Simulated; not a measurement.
# CH6FInOSi: single points with varied inputs, part 2 of 2

Gaussian basis; the settings change from run to run. Earlier steps stand in the parts before.

## 6. PBE0-DH/def2-SVP

This run has relativity set to scalar.

The input, in.yaml:

```yaml
crystal:
  periodic: [false, false, false]
  atoms:
    - {symbol: C, position_ang: [-1.443970, -1.008726, 1.462805]}
    - {symbol: In, position_ang: [0.580060, -0.696379, 0.917705]}
    - {symbol: F, position_ang: [2.089201, -1.472801, 1.869870]}
    - {symbol: O, position_ang: [1.353846, 0.363678, -0.551868]}
    - {symbol: Si, position_ang: [0.825704, 1.273025, -1.790668]}
    - {symbol: H, position_ang: [-2.067615, -0.980212, 0.570979]}
    - {symbol: H, position_ang: [-1.533855, -1.972099, 1.961169]}
    - {symbol: H, position_ang: [-1.749022, -0.215156, 2.144587]}
    - {symbol: H, position_ang: [1.295619, 2.678635, -1.649891]}
    - {symbol: H, position_ang: [1.320145, 0.733085, -3.086708]}
    - {symbol: H, position_ang: [-0.670112, 1.296950, -1.847970]}
basis:
  gaussian: {orbitals: def2-SVP}
hamiltonian: {xc: {name: PBE0-DH}, pseudopotentials: {relativity: scalar}}
```

Command:

```bash
dft run in.yaml --threads 2 --pin off --events-out ev --progress --plain --max-ram 32768MiB --backend cpu
```

Output, cut to the lines that bear on the results:

```text
Functional definition: PBE0-DH
  name "PBE0-DH"
  cite "Brémond & Adamo, J. Chem. Phys. 135, 024106 (2011) doi:10.1063/1.3604569"
  cite "Perdew, Burke & Ernzerhof, Phys. Rev. Lett. 77, 3865 (1996) doi:10.1103/PhysRevLett.77.3865"
[...]
1214 factors; integrals over basis functions are off by at most 1.2e-3 eV
[...]
mean field -18947.18041184 eV, -696.2960372749 hartree, gradient 3.0e-6 eV, S^2 0.000000; 0 other end points of the search recorded, 0 dependent functions left out
12 core orbitals not correlated: weight in the atoms' cores, before any rotation towards them, 1.000 or more for the frozen orbitals, at most 0.000 for the correlated occupied ones
reference -18947.18043927 eV, -696.2960382832 hartree; 20, 20 occupied and 84, 84 virtual orbitals, 1214 factors
second order -23.98833040 eV of doubles, -0.00000000 eV of singles
Total energy: -18950.17898057 eV, -696.4062326434 hartree
Relativity: scalar
```

It took 9 s on 2 threads, shared host.

## 7. rPW86-PBE/def2-SVPD

Set apart from the defaults: atoms shaken by 0.08 Å.

The input, in.yaml:

```yaml
crystal:
  periodic: [false, false, false]
  atoms:
    - {symbol: C, position_ang: [-1.347921, -0.945719, 1.507868]}
    - {symbol: In, position_ang: [0.704087, -0.692121, 0.982216]}
    - {symbol: F, position_ang: [2.064432, -1.379712, 1.790942]}
    - {symbol: O, position_ang: [1.346484, 0.350123, -0.506677]}
    - {symbol: Si, position_ang: [0.927255, 1.343367, -1.711017]}
    - {symbol: H, position_ang: [-2.046413, -1.015470, 0.639321]}
    - {symbol: H, position_ang: [-1.465519, -2.005696, 1.989688]}
    - {symbol: H, position_ang: [-1.800556, -0.328014, 2.234755]}
    - {symbol: H, position_ang: [1.336268, 2.554720, -1.662702]}
    - {symbol: H, position_ang: [1.236295, 0.630984, -3.104508]}
    - {symbol: H, position_ang: [-0.707471, 1.197564, -2.050902]}
basis:
  gaussian: {orbitals: def2-SVPD}
hamiltonian: {xc: {name: rPW86-PBE}}
output: {forces: true}
```

Same command.

Output, cut to the lines that bear on the results:

```text
Functional definition: rPW86-PBE
  name "rPW86-PBE"
  cite "Murray, Lee & Langreth, J. Chem. Theory Comput. 5, 2754 (2009) doi:10.1021/ct900365q"
  cite "Perdew, Burke & Ernzerhof, Phys. Rev. Lett. 77, 3865 (1996) doi:10.1103/PhysRevLett.77.3865"
  parent pbe
[...]
1504 factors; their error is unknown
[...]
mean field -18967.45543159 eV, -697.0411305078 hartree, gradient 1.7e-5 eV, S^2 0.000000; 0 other end points of the search recorded, 0 dependent functions left out
[...]
reference -18967.45559250 eV, -697.0411364214 hartree; 32, 32 occupied and 138, 138 virtual orbitals, 1504 factors
Total energy: -18967.45559250 eV, -697.0411364214 hartree
Atom 0 at    -1.347921    -0.945719     1.507868 Å, force    -0.793242    -3.329448    -0.528724 eV/Å
Atom 1 at     0.704087    -0.692121     0.982216 Å, force    -8.811239     2.952863    -2.855316 eV/Å
Atom 2 at     2.064432    -1.379712     1.790942 Å, force     8.155465    -4.088156     4.752654 eV/Å
Atom 3 at     1.346484     0.350123    -0.506677 Å, force     1.459026     0.655894    -0.407344 eV/Å
Atom 4 at     0.927255     1.343367    -1.711017 Å, force    -4.497486    -6.363896    -3.804786 eV/Å
Atom 5 at    -2.046413    -1.015470     0.639321 Å, force     0.479744     0.328765     0.078792 eV/Å
Atom 6 at    -1.465519    -2.005696     1.989688 Å, force     0.468112     1.343172    -0.649964 eV/Å
Atom 7 at    -1.800556    -0.328014     2.234755 Å, force    -0.352542     1.477115     1.102454 eV/Å
Atom 8 at     1.336268     2.554720    -1.662702 Å, force     1.968339     5.682856     0.455788 eV/Å
Atom 9 at     1.236295     0.630984    -3.104508 Å, force     0.432133     0.714573     1.002542 eV/Å
Atom 10 at    -0.707471     1.197564    -2.050902 Å, force     1.491689     0.626262     0.853903 eV/Å
Dipole moment:    -0.442077    -0.020137     0.370807 e Å
```

It took 17 s on 2 threads, shared host.

Largest force 10.287 eV/Å, dipole 2.77 D.

## 8. rPW86-PBE/def2-TZVP

Set apart from the defaults: unrestricted orbitals.

The input, in.yaml:

```yaml
crystal:
  periodic: [false, false, false]
  atoms:
    - {symbol: C, position_ang: [-1.443970, -1.008726, 1.462805]}
    - {symbol: In, position_ang: [0.580060, -0.696379, 0.917705]}
    - {symbol: F, position_ang: [2.089201, -1.472801, 1.869870]}
    - {symbol: O, position_ang: [1.353846, 0.363678, -0.551868]}
    - {symbol: Si, position_ang: [0.825704, 1.273025, -1.790668]}
    - {symbol: H, position_ang: [-2.067615, -0.980212, 0.570979]}
    - {symbol: H, position_ang: [-1.533855, -1.972099, 1.961169]}
    - {symbol: H, position_ang: [-1.749022, -0.215156, 2.144587]}
    - {symbol: H, position_ang: [1.295619, 2.678635, -1.649891]}
    - {symbol: H, position_ang: [1.320145, 0.733085, -3.086708]}
    - {symbol: H, position_ang: [-0.670112, 1.296950, -1.847970]}
basis:
  gaussian: {orbitals: def2-TZVP}
magnetization: {spin_polarized: true, initial_magnetization: 0}
hamiltonian: {xc: {name: rPW86-PBE}}
output: {forces: true}
```

Launched as before.

Output, cut to the lines that bear on the results:

```text
Functional definition: rPW86-PBE
  name "rPW86-PBE"
  cite "Murray, Lee & Langreth, J. Chem. Theory Comput. 5, 2754 (2009) doi:10.1021/ct900365q"
  cite "Perdew, Burke & Ernzerhof, Phys. Rev. Lett. 77, 3865 (1996) doi:10.1103/PhysRevLett.77.3865"
  parent pbe
[...]
1391 factors; their error is unknown
[...]
mean field -18979.93913531 eV, -697.4998981577 hartree, gradient 1.2e-5 eV, S^2 0.000000; 0 other end points of the search recorded, 0 dependent functions left out
[...]
reference -18979.93930042 eV, -697.4999042256 hartree; 32, 32 occupied and 184, 184 virtual orbitals, 1391 factors
Total energy: -18979.93930042 eV, -697.4999042256 hartree
Atom 0 at    -1.443970    -1.008726     1.462805 Å, force    -0.429858    -0.070905     0.124053 eV/Å
Atom 1 at     0.580060    -0.696379     0.917705 Å, force    -0.481423    -0.024183     0.057022 eV/Å
Atom 2 at     2.089201    -1.472801     1.869870 Å, force     0.652394    -0.323883     0.398179 eV/Å
Atom 3 at     1.353846     0.363678    -0.551868 Å, force     0.580459    -0.003876    -0.007430 eV/Å
Atom 4 at     0.825704     1.273025    -1.790668 Å, force    -0.237417     0.371550    -0.505010 eV/Å
Atom 5 at    -2.067615    -0.980212     0.570979 Å, force    -0.051977     0.002676    -0.098639 eV/Å
Atom 6 at    -1.533855    -1.972099     1.961169 Å, force     0.003229    -0.102547     0.048316 eV/Å
Atom 7 at    -1.749022    -0.215156     2.144587 Å, force    -0.017671     0.086972     0.071132 eV/Å
Atom 8 at     1.295619     2.678635    -1.649891 Å, force     0.029512     0.074166     0.003659 eV/Å
Atom 9 at     1.320145     0.733085    -3.086708 Å, force     0.031450    -0.025302    -0.069138 eV/Å
Atom 10 at    -0.670112     1.296950    -1.847970 Å, force    -0.078698     0.015332    -0.022143 eV/Å
Dipole moment:    -0.807357    -0.053957     0.127507 e Å
```

Wall time 21 s (2 threads, shared host).

Largest force 0.830 eV/Å, dipole 3.93 D, ⟨S²⟩ 0.000.

## 9. PBE/def2-TZVPD

Options: charge -1, multiplicity 2, a grid of angular degree 47.

in.yaml: that of step 8 with these lines changed.

```diff
@@ -15,5 +15,6 @@
 basis:
-  gaussian: {orbitals: def2-TZVP}
-magnetization: {spin_polarized: true, initial_magnetization: 0}
-hamiltonian: {xc: {name: rPW86-PBE}}
+  gaussian: {orbitals: def2-TZVPD, final_grid: {core_spheres: 20, valence_spheres: 16, degree: 47}}
+total_charge: -1
+magnetization: {spin_polarized: true, initial_magnetization: 1}
+hamiltonian: {xc: {name: PBE}}
 output: {forces: true}
```

Launched as before.

Output, cut to the lines that bear on the results:

```text
Functional definition: PBE
  name "PBE"
  cite "Perdew, Burke & Ernzerhof, Phys. Rev. Lett. 77, 3865 (1996) doi:10.1103/PhysRevLett.77.3865"
  parent pbe
[...]
1567 factors; their error is unknown
[...]
mean field -18945.40957203 eV, -696.2309601122 hartree, gradient 2.6e-5 eV, S^2 0.750757; 5 other end points of the search recorded, 0 dependent functions left out
[...]
reference -18945.40964473 eV, -696.2309627838 hartree; 33, 32 occupied and 237, 238 virtual orbitals, 1567 factors
Total energy: -18945.40964473 eV, -696.2309627838 hartree
Atom 0 at    -1.443970    -1.008726     1.462805 Å, force    -0.747723    -0.130574     0.219186 eV/Å
Atom 1 at     0.580060    -0.696379     0.917705 Å, force    -0.802766    -0.140065     0.198623 eV/Å
Atom 2 at     2.089201    -1.472801     1.869870 Å, force     1.293456    -0.702656     0.878487 eV/Å
Atom 3 at     1.353846     0.363678    -0.551868 Å, force     0.848011     0.835026    -1.149153 eV/Å
Atom 4 at     0.825704     1.273025    -1.790668 Å, force    -0.027630    -0.275296     0.377747 eV/Å
Atom 5 at    -2.067615    -0.980212     0.570979 Å, force    -0.249945    -0.012258    -0.340580 eV/Å
Atom 6 at    -1.533855    -1.972099     1.961169 Å, force    -0.064592    -0.393755     0.187074 eV/Å
Atom 7 at    -1.749022    -0.215156     2.144587 Å, force    -0.132630     0.334398     0.291669 eV/Å
Atom 8 at     1.295619     2.678635    -1.649891 Å, force     0.059141     0.341076    -0.128779 eV/Å
Atom 9 at     1.320145     0.733085    -3.086708 Å, force     0.063957     0.022669    -0.364523 eV/Å
Atom 10 at    -0.670112     1.296950    -1.847970 Å, force    -0.239279     0.121435    -0.169751 eV/Å
Dipole moment:    -0.268883     0.136067    -0.168027 e Å
```

Wall time 47 s (2 threads, shared host); peak memory 0.73 GiB.

Largest force 1.714 eV/Å, ⟨S²⟩ 0.751.

## 10. The runs in one table

| level | charge | multiplicity | geometry | functions | energy (eV) | time |
| --- | --- | --- | --- | --- | --- | --- |
| B97M-V/def2-mTZVPP | 0 | 1 | shaken | 160 | -18951.092 | 17 s |
| B3LYP/def2-mTZVP | 0 | 1 | relaxed | 138 | -18957.652 | 7 s |
| r2SCAN50/x2c-TZVPPall | 1 | 2 | relaxed | 279 | -173817.411 | 6.1 min |
| PBE0-DH/def2-TZVP | -1 | 2 | relaxed | 216 | -18943.154 | 2.1 min |
| PBE0-DH/def2-SVP | 0 | 1 | relaxed | 116 | -18950.179 | 9 s |
| rPW86-PBE/def2-SVPD | 0 | 1 | shaken | 170 | -18967.456 | 17 s |
| rPW86-PBE/def2-TZVP | 0 | 1 | relaxed | 216 | -18979.939 | 21 s |
| PBE/def2-TZVPD | -1 | 2 | relaxed | 270 | -18945.410 | 47 s |

## 11. Outcome

What follows sums up all 2 parts.

```
                                         quantity                           value
                                             runs                               8
                                         quickest           B3LYP/def2-mTZVP, 7 s
                                          slowest  r2SCAN50/x2c-TZVPPall, 6.1 min
spread of total energies, same state and geometry                         29.8 eV
                  dipole, same state and geometry                  3.93 to 4.14 D
```

**Reading.** r2SCAN50/x2c-TZVPPall took 52 times as long as B3LYP/def2-mTZVP. The jobs differ in tasks and options as well as level. The totals spread over 30 eV; they can't be compared across methods or bases. Some of these runs are scalar-relativistic and others not, which shifts the totals of all-electron atoms past neon by eV; core potentials, where a basis has them, take the core out of the total altogether. At the PBE0-D4/def2-TZVP geometry and in the same state, runs without warnings or point charges leave forces up to 0.83 eV/Å (rPW86-PBE/def2-TZVP), against 10.3 eV/Å where the atoms were moved.
